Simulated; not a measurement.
Input of a run:

File input.yaml:

```yaml
crystal:
  lattice:
    - [-2.022982, 2.022982, 3.673617]
    - [2.022982, -2.022982, 3.673617]
    - [2.022982, 2.022982, -3.673617]
  atoms:
    - { symbol: Cu, position: [0.008646, 0.014122, 0.023824] }
    - { symbol: Cu, position: [0.730476, 0.247799, 0.488209] }
    - { symbol: Cu, position: [0.263405, 0.757175, 0.509104] }
    - { symbol: O, position: [0.504929, -0.003726, 0.501008] }
    - { symbol: O, position: [0.008464, 0.503083, 0.500197] }
hamiltonian:
  xc: pbe
  pseudopotentials: { kind: paw }
kpoints:
  mp_grid: { grid: [9, 9, 9] }
scf:
  occupations: { method: fermi_dirac, width: 0.05 }
output:
  forces: true
  stress: true
  eigenvalues: true
```

Potentials or basis: built-in PAW.

Run with:

```console
$ dft run input.yaml --threads 2 --pin off --max-ram 5120MiB --backend cpu --events-out ev --progress --plain --runs-dir out
```

Task: Estimate the pressure.

Result: 1.5 GPa.

Task: What does it give for the largest force?

Result: 1.302 eV/Å.

Forces on the atoms (eV/Å):
```
Cu  -0.595 -0.243  0.020
Cu   0.021  0.193  1.287
Cu   0.033 -0.046 -0.670
O    0.048  0.108  0.028
O    0.493 -0.012 -0.665
```

Caveat: the pressure holds a Pulay correction of +0.5 GPa for the finite cutoff; an odd number of electrons without spin polarisation forces a metal; a magnetic or distorted state may lie lower; the run has no spin polarisation; semilocal functionals often make such compounds metallic where correlation or magnetic order opens a gap, which also shifts bond lengths.

Time and hardware: the PBE single point behind this (5 atoms in its input) took 45 s (wall time) on 2 threads of Arm Neoverse V1, with a peak memory of 0.84 GiB. The host was shared, and the program was a development build.
